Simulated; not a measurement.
# CaGdAlO4 (I4mm): the equilibrium volume, part 2 of 2

At what volume is CaGdAlO4 (I4mm) free of pressure?

DFT PBEsol, scalar-relativistic, plane waves, PAW.

## Step 3: Full relaxation

input.yaml reads:

```yaml
crystal:
  lattice:
    - [-1.85363402, 1.85363402, 6.00336922]
    - [1.85363402, -1.85363402, 6.00336922]
    - [1.85363402, 1.85363402, -6.00336922]
  atoms:
    - { symbol: Al, position: [0.005618, 0.005618, 0.0] }
    - { symbol: Ca, position: [0.642871, 0.642871, 0.0] }
    - { symbol: Gd, position: [0.357805, 0.357805, 0.0], spin: 7.47 }
    - { symbol: O, position: [0.832842, 0.832842, 0.0] }
    - { symbol: O, position: [0.168855, 0.168855, 0.0] }
    - { symbol: O, position: [0.496004, 0.996004, 0.5] }
    - { symbol: O, position: [0.996004, 0.496004, 0.5] }
basis:
  ecutwfc: 420
kpoints:
  mp_grid: { grid: [8, 8, 8] }
hamiltonian:
  xc: pbesol
scf:
  occupations: { method: gaussian, width: 0.02 }
  lower_state_search: "off"
output:
  forces: true
  stress: true
  eigenvalues: true
  populations: true
  hubbard: { sites: [{ species: Gd, l: f }] }
magnetization:
  spin_polarized: true
relax:
  adjacent_minimum: "off"
  f_tol: 0.005
  max_steps: 80
  cell: { stress_tol: 0.05 }
```

The run is started by

```sh
$ dft run input.yaml --threads 8 --pin off --max-ram 14336MiB --backend cpu --events-out ev --progress --plain --runs-dir out
```

Standard output:

```text
Warning: RAYON_NUM_THREADS=8 ignored (pool sized by the plan → 8); use --threads N
basis.fft_grid_basis auto: the FFT boxes are laid along the combinations [[1, 0, 1], [0, 1, 1], [0, 0, 1]] of the cell's own vectors, 3.707, 3.707 and 6.551 Å long. The dense box has 25×25×45 points. Along the cell's own vectors, as sized, it would have 45×45×45, 3.24 times as many. Of the 8 symmetry operations that the crystal satisfies within crystal.symmetry.tolerance (time reversal apart; of a slab, those that keep its plane) the dense box along the cell's own vectors carries 8, and the one as laid loses 6 of those. basis.fft_grid_basis: typed keeps the cell's own vectors: state it where this run's energies or levels are differenced outside the engine with another run's, or held beside a run that keeps those vectors.
Gd: projections on atomic orbitals take those of the free atom [Kr 4d10] 4f7 5s2 5p6 5d1 6s2, of charge +0.00 (hamiltonian.pseudopotentials.projection_atoms); the dataset's partial waves leave at most 2.5e-4 of an orbital's norm unspanned inside its sphere
Engine: dft, x86_64-unknown-linux-gnu
Pseudopotentials: kind: paw
Pseudopotential: Al, paw, valence charge 3, recommended cutoff 420 eV (normal), Al.paw
Pseudopotential: Ca, paw, valence charge 10, recommended cutoff 420 eV (normal), Ca.paw
Pseudopotential: Gd, paw, valence charge 18, recommended cutoff 420 eV (normal), Gd.paw
Pseudopotential: O, paw, valence charge 6, recommended cutoff 420 eV (normal), O.paw
Functional definition: PBEsol
  exchange = pbesol_x
  correlation = pbesol_c
Crystal: 7 atoms, lattice volume = 82.509 Å³
Basis set: ecut = 420 eV, 1593 PW (Γ), FFT grids on a1+a3, a2+a3, a3, exchange–correlation on 50×50×90 points (8 copies of the dense FFT grid, shifted against one another)
Bands: 39, of which v1, the nominal top of the filled ones, is band 28 counted from 1 (27 counted from 0)
Symmetry: 8 space group operations
Space group: I4mm (ITA 107), of the structure as read, at distance tolerance 4.4e-5 Å
Magnetic group: BNS 107.227 (UNI 887), of the structure as read, at distance tolerance 4.4e-5 Å
k-points: 59 of 512 (time reversal used)
Non-local potential: Al, projectors of the file, l = 0: 2, l = 1: 2, l = 2: 1
Non-local potential: Ca, projectors of the file, l = 0: 3, l = 1: 2, l = 2: 2
Non-local potential: Gd, projectors of the file, l = 0: 3, l = 1: 2, l = 2: 2, l = 3: 3
Non-local potential: O, projectors of the file, l = 0: 2, l = 1: 2, l = 2: 1
PAW form: soft (Blöchl's): semilocal exchange-correlation on the pseudo side does not see the compensation charge
PAW frozen core: Al, regenerated for the run's functional, and the local potential with it (the file was generated under x = pbe(κ = 0.804, μ = 0.2195149727645171), c = pbe(β = 0.06672455060314922))
PAW frozen core: Ca, regenerated for the run's functional, and the local potential with it (the file was generated under x = pbe(κ = 0.804, μ = 0.2195149727645171), c = pbe(β = 0.06672455060314922))
PAW frozen core: Gd, regenerated for the run's functional, and the local potential with it (the file was generated under x = pbe(κ = 0.804, μ = 0.2195149727645171), c = pbe(β = 0.06672455060314922))
PAW frozen core: O, regenerated for the run's functional, and the local potential with it (the file was generated under x = pbe(κ = 0.804, μ = 0.2195149727645171), c = pbe(β = 0.06672455060314922))
PAW one-centre angular grid: Al, 110 points (default); XC on 64 Gauss nodes
PAW one-centre angular grid: Ca, 110 points (default); XC on 64 Gauss nodes
PAW one-centre angular grid: Gd, 590 points (default); XC on 64 Gauss nodes
PAW one-centre angular grid: O, 110 points (default); XC on 64 Gauss nodes
Initial density: superposition of atomic densities (chi_scale 0.1, normalization cell, long waves kept (reshape's long-wave potential 0.15 eV rms))
Starting moments: Σ|m| = 7.47 μB on 1 of 7 sites
Initial wavefunctions: pseudopotential atomic-orbital guess
Functional: x = pbesol(κ = 0.804, μ = 0.12345679012345678), c = pbesol(β = 0.046)
SCF iter   1: F=—  HF=-13808.362729 eV  |F-HF|=—  |Δ(HF+E_count)|=         —  Δρ=5.14e-1 (↑2.00e-1 ↓5.14e-1)  dr2=5.01e2  dr2_m=2.55e1  M=1.024 μB ∫|m|=1.030 μB  β_m=0.03  ethr=3.10e-3  ⟨swp⟩=9.6  Hψ=22717  notcnv=0
Mixer restart at iter 1: flushing history
preconditioner: auto → Kerker (q_TF=auto, 2.550 Å⁻¹)  [metal: Δε(μ)=0.011 eV  Ē_g=13.077 eV  σ=0.020 eV  W_gap=0.28  n_scr=24 (ndim 8)  ℏωp=29.2 eV  f_vac=0.000  D(μ)=4.31/eV (n_scr^D=32)]
spin=Collinear: Kerker preconditioning applied to the charge; magnetization (m = ρ↑ − ρ↓) channel mixes plain (no charge-response kernel on spin).
SCF iter   2: F=—  HF=-13800.660544 eV  |F-HF|=—  |Δ(HF+E_count)|=    7.70e0  Δρ=1.55e-1 (↑1.55e-1 ↓1.31e-1)  dr2=9.85e0  dr2_m=1.42e1  M=6.969 μB ∫|m|=6.970 μB  β_m=1.00  ethr=3.10e-3  ⟨swp⟩=2.8  Hψ=9361  notcnv=0  defer=608
preconditioner: auto → Resta (q_TF=auto, 2.550 Å⁻¹)  ε∞=6.1  [insulator: Δε(μ)=0.088 eV  Ē_g=12.968 eV  σ=0.020 eV  W_gap=0.92  n_scr=24 (ndim 8)  ℏωp=29.2 eV  f_vac=0.000  D(μ)=2.56/eV (n_scr^D=20)  ε∞_Penn≈6.1]
spin=Collinear: Resta preconditioning applied to the charge; magnetization (m = ρ↑ − ρ↓) channel mixes plain (no charge-response kernel on spin).
SCF iter   3: F=—  HF=-13799.786127 eV  |F-HF|=—  |Δ(HF+E_count)|=   8.74e-1  Δρ=1.37e-1 (↑6.42e-2 ↓1.37e-1)  dr2=4.62e1  dr2_m=1.17e0  M=5.909 μB ∫|m|=5.910 μB  β_m=0.10  ethr=3.10e-3  ⟨swp⟩=2.9  Hψ=9902  notcnv=0  defer=533
Mixer restart at iter 3: flushing history
SCF iter   4: F=—  HF=-13799.504836 eV  |F-HF|=—  |Δ(HF+E_count)|=   2.81e-1  Δρ=6.45e-2 (↑4.52e-2 ↓6.45e-2)  dr2=1.59e0  dr2_m=1.99e0  M=7.000 μB ∫|m|=7.020 μB  β_m=0.27  ethr=3.10e-3  ⟨swp⟩=3.4  Hψ=8936  notcnv=0  defer=542
Mixer restart at iter 4: flushing history
SCF iter   5: F=—  HF=-13799.406951 eV  |F-HF|=—  |Δ(HF+E_count)|=   9.79e-2  Δρ=4.98e-2 (↑3.48e-2 ↓4.98e-2)  dr2=1.35e0  dr2_m=1.11e0  M=7.000 μB ∫|m|=7.015 μB  β_m=0.45  ethr=2.89e-3  ⟨swp⟩=1.8  Hψ=6025  notcnv=0  defer=516
Mixer restart at iter 5: flushing history
SCF iter   6: F=—  HF=-13799.533466 eV  |F-HF|=—  |Δ(HF+E_count)|=   1.27e-1  Δρ=3.16e-2 (↑2.28e-2 ↓3.16e-2)  dr2=1.05e0  dr2_m=3.68e-1  M=7.000 μB ∫|m|=7.009 μB  β_m=0.82  ethr=2.46e-3  ⟨swp⟩=2.0  Hψ=5147  notcnv=0  defer=519
Mixer restart at iter 6: flushing history
SCF iter   7: F=—  HF=-13800.209806 eV  |F-HF|=—  |Δ(HF+E_count)|=   6.76e-1  Δρ=1.46e-2 (↑1.31e-2 ↓1.46e-2)  dr2=6.74e-1  dr2_m=2.13e-2  M=7.000 μB ∫|m|=7.005 μB  β_m=0.30  ethr=1.91e-3  ⟨swp⟩=2.1  Hψ=6319  notcnv=0  defer=519
Mixer restart at iter 7: flushing history
spin-set hold released at iteration 7 (site moments contracting): the magnetisation degrees of freedom join the quasi-Newton model from the next iteration; the mixer history was flushed
SCF iter   8: F=—  HF=-13801.233707 eV  |F-HF|=—  |Δ(HF+E_count)|=    1.02e0  Δρ=1.11e-2 (↑9.96e-3 ↓1.11e-2)  dr2=3.91e-1  dr2_m=1.17e-2  M=7.000 μB ∫|m|=7.005 μB  β_m=0.65  ethr=1.23e-3  ⟨swp⟩=2.7  Hψ=6539  notcnv=0  defer=520
SCF iter   9: F=—  HF=-13802.231616 eV  |F-HF|=—  |Δ(HF+E_count)|=   9.98e-1  Δρ=3.92e-3 (↑3.92e-3 ↓3.11e-3)  dr2=3.37e-2  dr2_m=5.86e-4  M=7.000 μB ∫|m|=7.022 μB  β_m=0.65  ethr=7.11e-4  ⟨swp⟩=3.6  Hψ=9607  notcnv=0  defer=524
SCF iter  10: F=—  HF=-13802.226062 eV  |F-HF|=—  |Δ(HF+E_count)|=   5.55e-3  Δρ=1.23e-3 (↑1.23e-3 ↓1.21e-3)  dr2=4.29e-3  dr2_m=2.08e-5  M=7.000 μB ∫|m|=7.016 μB  β_m=0.68  ethr=6.12e-5  ⟨swp⟩=3.4  Hψ=10113  notcnv=0  defer=511
SCF iter  11: F=—  HF=-13802.223861 eV  |F-HF|=—  |Δ(HF+E_count)|=   2.20e-3  Δρ=6.81e-4 (↑5.88e-4 ↓6.81e-4)  dr2=1.48e-3  dr2_m=9.98e-6  M=7.000 μB ∫|m|=7.018 μB  β_m=0.78  ethr=7.80e-6  ⟨swp⟩=2.7  Hψ=6945  notcnv=0  defer=511
SCF iter  12: F=—  HF=-13802.223725 eV  |F-HF|=—  |Δ(HF+E_count)|=   1.36e-4  Δρ=5.33e-4 (↑5.33e-4 ↓4.95e-4)  dr2=6.09e-4  dr2_m=3.42e-6  M=7.000 μB ∫|m|=7.018 μB  β_m=0.66  ethr=2.69e-6  ⟨swp⟩=2.0  Hψ=6860  notcnv=0  defer=511
SCF iter  13: F=—  HF=-13802.223615 eV  |F-HF|=—  |Δ(HF+E_count)|=   1.10e-4  Δρ=1.03e-4 (↑9.93e-5 ↓1.03e-4)  dr2=3.24e-5  dr2_m=2.27e-7  M=7.000 μB ∫|m|=7.019 μB  β_m=0.83  ethr=1.11e-6  ⟨swp⟩=2.0  Hψ=6136  notcnv=0  defer=511
SCF iter  14: F=—  HF=-13802.223587 eV  |F-HF|=—  |Δ(HF+E_count)|=   2.87e-5  Δρ=6.00e-5 (↑5.75e-5 ↓6.00e-5)  dr2=8.79e-6  dr2_m=5.33e-8  M=7.000 μB ∫|m|=7.019 μB  β_m=0.69  ethr=5.90e-8  ⟨swp⟩=2.0  Hψ=6567  notcnv=0  defer=511
SCF iter  15: F=—  HF=-13802.223585 eV  |F-HF|=—  |Δ(HF+E_count)|=   1.33e-6  Δρ=1.10e-5 (↑8.80e-6 ↓1.10e-5)  dr2=3.66e-7  dr2_m=5.80e-9  M=7.000 μB ∫|m|=7.019 μB  β_m=0.85  ethr=1.60e-8  ⟨swp⟩=2.0  Hψ=6407  notcnv=0  defer=511
SCF iter  16: F=—  HF=-13802.223586 eV  |F-HF|=—  |Δ(HF+E_count)|=   3.02e-7  Δρ=5.37e-6 (↑5.33e-6 ↓5.37e-6)  dr2=1.01e-7  dr2_m=2.65e-10  M=7.000 μB ∫|m|=7.019 μB  β_m=0.90  ethr=1.82e-10  ⟨swp⟩=12.7  Hψ=24693  notcnv=0
iter 17 did not close the SCF: its close was put off until two iterations running show no level that it waits for move by more than its bar (scf_convergence_deferred on its scf_iter line)
SCF iter  17: F=-13802.223585 eV  HF=-13802.223586 eV  |F-HF|=6.06e-8  |Δ(HF+E_count)|=   1.67e-8  Δρ=5.07e-6 (↑4.95e-6 ↓5.07e-6)  dr2=7.09e-8  dr2_m=4.31e-11  M=7.000 μB ∫|m|=7.019 μB  β_m=0.72  ethr=1.82e-10  ⟨swp⟩=4.7  Hψ=13517  notcnv=0
SCF iter  18: F=-13802.223586 eV  HF=-13802.223586 eV  |F-HF|=9.19e-10  |Δ(HF+E_count)|=   1.38e-8  Δρ=9.86e-7 (↑9.86e-7 ↓8.45e-7)  dr2=3.12e-9  dr2_m=7.49e-11  M=7.000 μB ∫|m|=7.019 μB  ethr=1.29e-10  ⟨swp⟩=2.2  Hψ=13409  notcnv=0
SCF 1 converged in 18 iterations: F = -13802.223586 eV  dr2 = 3.12e-9
relax step   1: F+E_penalty+E_count = -13802.22358552 eV  Δ(F+E_penalty+E_count) = +0.000e0 eV  max|allowed force component| = 1.170e-1 eV/Å  Δτ_max = 0.0000 Å  P = -7.356 GPa  Ω = 82.509 Å³  (18 SCF iters, dr2 threshold 1.00e-7 eV, accepted)
[... from here on, the SCF cycles and remarks between the steps are left out ...]
relax step   2: F+E_penalty+E_count = -13802.29974953 eV  Δ(F+E_penalty+E_count) = -7.616e-2 eV  max|allowed force component| = 5.558e-1 eV/Å  Δτ_max = 0.0295 Å  P = -0.360 GPa  Ω = 79.159 Å³  energy of the carried Pulay correction = +1.356e-2 eV  (8 SCF iters, dr2 threshold 7.00e-7 eV, accepted)
relax step   3: F+E_penalty+E_count = -13802.31680899 eV  Δ(F+E_penalty+E_count) = -1.706e-2 eV  max|allowed force component| = 4.336e-1 eV/Å  Δτ_max = 0.0407 Å  P = +1.019 GPa  Ω = 78.539 Å³  energy of the carried Pulay correction = +1.613e-2 eV  (8 SCF iters, dr2 threshold 7.00e-7 eV, accepted)
relax step   4: F+E_penalty+E_count = -13802.32321048 eV  Δ(F+E_penalty+E_count) = -6.401e-3 eV  max|allowed force component| = 4.719e-2 eV/Å  Δτ_max = 0.0156 Å  P = -0.191 GPa  Ω = 79.032 Å³  energy of the carried Pulay correction = +1.409e-2 eV  (6 SCF iters, dr2 threshold 7.00e-7 eV, accepted)
relax step   5: F+E_penalty+E_count = -13802.32413087 eV  Δ(F+E_penalty+E_count) = -9.204e-4 eV  max|allowed force component| = 3.539e-2 eV/Å  Δτ_max = 0.0021 Å  P = +0.070 GPa  Ω = 78.900 Å³  energy of the carried Pulay correction = +1.463e-2 eV  (5 SCF iters, dr2 threshold 3.90e-7 eV, accepted)
relax step   6: F+E_penalty+E_count = -13802.32410890 eV  Δ(F+E_penalty+E_count) = +2.197e-5 eV  max|allowed force component| = 2.077e-2 eV/Å  Δτ_max = 0.0014 Å  P = +0.004 GPa  Ω = 78.927 Å³  energy of the carried Pulay correction = +1.452e-2 eV  (5 SCF iters, dr2 threshold 7.83e-8 eV, accepted)
relax step   7: F+E_penalty+E_count = -13802.32411190 eV  Δ(F+E_penalty+E_count) = -3.002e-6 eV  max|allowed force component| = 7.636e-3 eV/Å  Δτ_max = 0.0013 Å  P = -0.012 GPa  Ω = 78.933 Å³  energy of the carried Pulay correction = +1.450e-2 eV  (5 SCF iters, dr2 threshold 2.70e-8 eV, accepted)
relax step   8: F+E_penalty+E_count = -13802.32414990 eV  Δ(F+E_penalty+E_count) = -3.800e-5 eV  max|allowed force component| = 1.900e-3 eV/Å  Δτ_max = 0.0008 Å  P = +0.003 GPa  Ω = 78.925 Å³  energy of the carried Pulay correction = +1.453e-2 eV  (5 SCF iters, dr2 threshold 3.64e-9 eV, accepted)
relax step   9: F+E_penalty+E_count = -13802.31263774 eV  Δ(F+E_penalty+E_count) = +1.151e-2 eV  max|allowed force component| = 1.572e-3 eV/Å  Δτ_max = 0.0000 Å  P = -0.268 GPa  Ω = 78.925 Å³  stress off target by 2.73e-1 GPa  SCF on the basis re-selected at this cell (its energy is not comparable with the rows above)  (7 SCF iters)
relax step  10: F+E_penalty+E_count = -13802.31330610 eV  Δ(F+E_penalty+E_count) = -6.684e-4 eV  max|allowed force component| = 1.681e-2 eV/Å  Δτ_max = 0.0009 Å  P = +0.047 GPa  Ω = 78.784 Å³  energy of the carried Pulay correction = +5.809e-4 eV  (4 SCF iters, dr2 threshold 1.87e-7 eV, accepted)
relax step  11: F+E_penalty+E_count = -13802.31325078 eV  Δ(F+E_penalty+E_count) = +5.532e-5 eV  max|allowed force component| = 8.528e-3 eV/Å  Δτ_max = 0.0013 Å  P = +0.012 GPa  Ω = 78.800 Å³  energy of the carried Pulay correction = +5.175e-4 eV  (5 SCF iters, dr2 threshold 1.77e-8 eV, accepted)
relax step  12: F+E_penalty+E_count = -13802.31323576 eV  Δ(F+E_penalty+E_count) = +1.502e-5 eV  max|allowed force component| = 2.324e-4 eV/Å  Δτ_max = 0.0004 Å  P = +0.000 GPa  Ω = 78.805 Å³  energy of the carried Pulay correction = +4.972e-4 eV  (5 SCF iters, dr2 threshold 4.55e-9 eV, accepted)
relax step  13: F+E_penalty+E_count = -13802.31290154 eV  Δ(F+E_penalty+E_count) = +3.342e-4 eV  max|allowed force component| = 2.314e-4 eV/Å  Δτ_max = 0.0000 Å  P = -0.006 GPa  Ω = 78.805 Å³  stress off target by 6.13e-3 GPa  SCF on the basis re-selected at this cell (its energy is not comparable with the rows above)  (4 SCF iters)
basis re-selected at this cell: Δ(F+E_penalty+E_count) = +3.342e-4 eV, ΔP = -0.006 GPa vs the last step (what re-selecting the basis moved, of the pressure what is left beyond the Pulay correction that the steps carried, after the strain that the cell walked since its last selection, with what the two solves' SCF thresholds leave and, on support functions, any second-order correction that the steps lacked; it is no measure of the basis error at this ecutwfc). This SCF's stress stands 6.13e-3 GPa from its target on what of the cell is left free (relax.cell.stress_tol is 5.00e-2 GPa) and its largest allowed force component is 2.31e-4 eV/Å (relax.f_tol is 5.00e-3 eV/Å): within both
SCF converged after 4 iterations
Magnetization: 7.0000 μB (31.0000 up, 24.0000 down)
Absolute magnetization: 7.0185 μB (∫|ρ↑−ρ↓|, with the PAW one-centre terms)
Spin contamination: 0.0075 ħ² per cell (⟨S²⟩ above its minimum at these occupations)
Per-site moments (μB) at R_I (Å): [(3.7113180443870114e-5, 0.7544134827873321), (0.00041595315026397275, 0.9228191840185648), (6.771969110204857, 0.9230150746990383), (-0.0009285150484237332, 0.8467808686980326), (0.004908472510777589, 0.7964497171603292), (0.0017598178096111942, 0.7544134827873321), (0.0017598178096116255, 0.7544134827873321)]
Free energy (F): -13802.312902 eV
Harris-Foulkes:  -13802.312902 eV  (|F-HF|=2.91e-11)
Internal energy: -13802.312902 eV  (E = F + TS)
E sigma→0 (E₀):  -13802.312902 eV
Fermi energy:    12.108770 eV
--- Per-component energies (eV) ---
  E_band       = -4.743576
  E_kinetic    = 1419.659010
  E_local      = -3642.942367  (includes V_loc(G=0)·N_el)
  E_nonlocal   = 558.838816
  E_hartree    = 1407.148761
  E_xc         = -706.209663
  E_vxc        = -836.429023  (∫ρ·V_xc dr)
  E_paw        = -8248.919980  (= ΣΔE_a)
  E_vpaw       = -318.177343  (= ΣTr[D̂ρ^β])
  E_aug_tail   = 0.009833  (compensation charges beyond the density's cutoff)
  E_ewald      = -4590.837567
  E_core_change = 0.940256  (= ΣΔE_core)
  E_smearing   = -0.000000  (= −TS)
  E_closure    = 0.000000  (closes the sum)
  Σ components = -13802.312902   (vs F -13802.312902, Δ=0.00e0)
--- Forces (eV/Å), atoms counted from 1 ---
  atom   1  Al    -0.00000000    -0.00000000     0.00017795
  atom   2  Ca     0.00000000     0.00000000     0.00012822
  atom   3  Gd    -0.00000000    -0.00000000    -0.00012141
  atom   4  O      0.00000000     0.00000000     0.00017518
  atom   5  O      0.00000000     0.00000000     0.00010233
  atom   6  O      0.00000000     0.00000000    -0.00023154
  atom   7  O      0.00000000     0.00000000    -0.00023154
  max |Σ_I F_I| component: 8.06e-7 eV/Å
--- Stress (GPa, compression-positive) ---
       -0.005989      -0.000000      -0.000000
       -0.000000      -0.005989       0.000000
        0.000000       0.000000      -0.006128
  P = ⅓ Tr σ = -0.0060 GPa (-0.060 kbar)
--- Band table (eV; the first three rows and the last of 118) ---
  k-point 0 ↑: bands = ["-32.0049", "-27.1490", "-10.2279", "-9.3569", "-9.3569", "-8.5106", "-8.2482", "-8.2482", "-7.3412", "-5.5577", "-5.1616", "-4.5301", "5.5622", "5.5622", "6.3113", "7.7016", "7.9996", "8.0823", "8.0823", "8.4596", "8.4596", "8.5274", "8.7102", "8.8338", "9.4072", "9.4072", "9.7522", "9.7522", "10.2580", "10.3255", "10.3255", "14.9068", "14.9638", "16.2079", "16.4688", "16.6873", "16.6873", "16.9880", "18.0969"]
[... 3 lines left out ...]
--- Relaxed structure (11 steps of the walk, 11 accepted, 2 SCFs on fresh bases) ---
  F+E_penalty+E_count = -13802.31290154 eV   max|allowed force component| = 2.314e-4 eV/Å   (the final SCF, on the basis selected at the relaxed cell)
  cell:  # Å, volume = 78.8046 Å³
    - [-1.8249416481107632, 1.8249416481107632, 5.9155259355617495]
    - [1.8249416481107632, -1.8249416481107632, 5.9155259355617495]
    - [1.8249416481107632, 1.8249416481107632, -5.9155259355617495]
  atoms:
    - { symbol: Al, position: [0.005838096289037421, 0.005838096289037421, -1.5337971955230007e-34] }
    - { symbol: Ca, position: [0.6432380867152627, 0.6432380867152627, 2.304907807743755e-33] }
    - { symbol: Gd, position: [0.3581651370985381, 0.3581651370985381, 7.303137599407831e-34] }
    - { symbol: O, position: [0.8323284093824169, 0.8323284093824169, 1.6806787973488028e-33] }
    - { symbol: O, position: [0.16903467543923928, 0.16903467543923928, -2.0647177215353695e-34] }
    - { symbol: O, position: [0.4956972975377527, 0.9956972975377527, 0.5] }
    - { symbol: O, position: [0.9956972975377527, 0.4956972975377527, 0.5] }
--- Löwdin populations: 7 sites ---
  site symbol       q [e]    m [muB]
     0     Al      1.9664     0.0013
     1     Ca      8.2068     0.0007
     2     Gd     17.0722     6.9673
     3      O      6.7933     0.0050
     4      O      6.8902     0.0121
     5      O      6.8089     0.0067
     6      O      6.8089     0.0067
  spilling = 0.008243 (of n_electrons = 55.000000)
--- Occupation matrices: 1 shell (Löwdin-built; ε = 2.00e-2, provisional) ---
  Gd2 f_4F: site group C4v (4mm)
  Gd2 f_4F up     Tr n = 6.9948  λ = 0.998 0.999 0.999 0.999 1.000 1.000 1.000  [7× z3 0.14 E(0.57)]
  Gd2 f_4F dn     Tr n = 0.1319  λ = 0.009 0.010 0.010 0.024 0.025 0.028 0.028  [7× z3 0.14 E(0.57)]
  Tr n, λ and their labels are of the run-group-symmetrised matrices; stabiliser: 8 of 16 elements of G0×{1,Θ} (closed), max defect 2.7e-15 at τ = 4.2e-3
```

It took 36 s on 8 threads of Intel Xeon 6975P-C (Granite Rapids), shared host; peak memory 0.73 GiB.

Step by step:

```
step  energy from step 1 (meV/atom)  largest force component (eV/Å)  pressure (GPa)  volume (Å³/atom)
   1                            0.0                           0.117           -7.36            11.787
   2                          -10.9                           0.556           -0.36            11.308
   3                          -13.3                           0.434            1.02            11.220
   4                          -14.2                           0.047           -0.19            11.290
   5                          -14.4                           0.035            0.07            11.271
   6                          -14.4                           0.021            0.00            11.275
   7                          -14.4                           0.008           -0.01            11.276
   8                          -14.4                           0.002            0.00            11.275
   9                          -12.7                           0.002           -0.27            11.275
  10                          -12.8                           0.017            0.05            11.255
  11                          -12.8                           0.009            0.01            11.257
  12                          -12.8                           0.000            0.00            11.258
  13                          -12.8                           0.000           -0.01            11.258
```

Step 1 is the start. Step 9 repeats a cell on a basis chosen anew, so the energy can jump there without a move. Step 13 repeats the geometry before it on a plane-wave basis chosen anew for the final cell, which leaves the energy as it was.

This gives: volume 11.258 Å³/atom, pressure -0.01 GPa, mesh gap 2.76 eV, spin moments in the atoms' spheres Gd 6.77 μB.

## Step 4: The cell, before and after

The cell before and after:

| cell as typed | before | after | change |
| --- | --- | --- | --- |
| a (Å) | 6.551 | 6.454 | -1.5 % |
| b (Å) | 6.551 | 6.454 | -1.5 % |
| c (Å) | 6.551 | 6.454 | -1.5 % |
| α (°) | 147.13 | 147.15 | +0.02° |
| β (°) | 147.13 | 147.15 | +0.02° |
| γ (°) | 47.18 | 47.14 | -0.04° |
| volume (Å³/atom) | 11.787 | 11.258 | -4.5 % |
| shortest distance (Å) | 1.857 | 1.829 | -1.5 % |
| space group | I4mm | I4mm | same |

## Step 5: Summary of results

The summary covers parts 1 to 2. Changes of volume or cell count from the first structure of part 1.

| quantity | value |
| --- | --- |
| volume | 11.258 Å³/atom |
| pressure | -0.01 GPa |
| conventional cell | a = 3.650 Å, b = 3.650 Å, c = 11.831 Å, α = 90.00°, β = 90.00°, γ = 90.00° |
| gap on the mesh | 2.76 eV |
| spin moments in spheres | Gd 6.77 μB |

In words: From the first run shown, the volume went from 11.79 to 11.26 Å³/atom (-4.5 %) in 2 runs, where the pressure is zero within 0.01 GPa. No U or exact exchange acts on the open f shell of Gd, so the gap holds for this level alone and is likely too small. Spin–orbit coupling is left out, though the cell holds Gd; it splits the 4f levels.
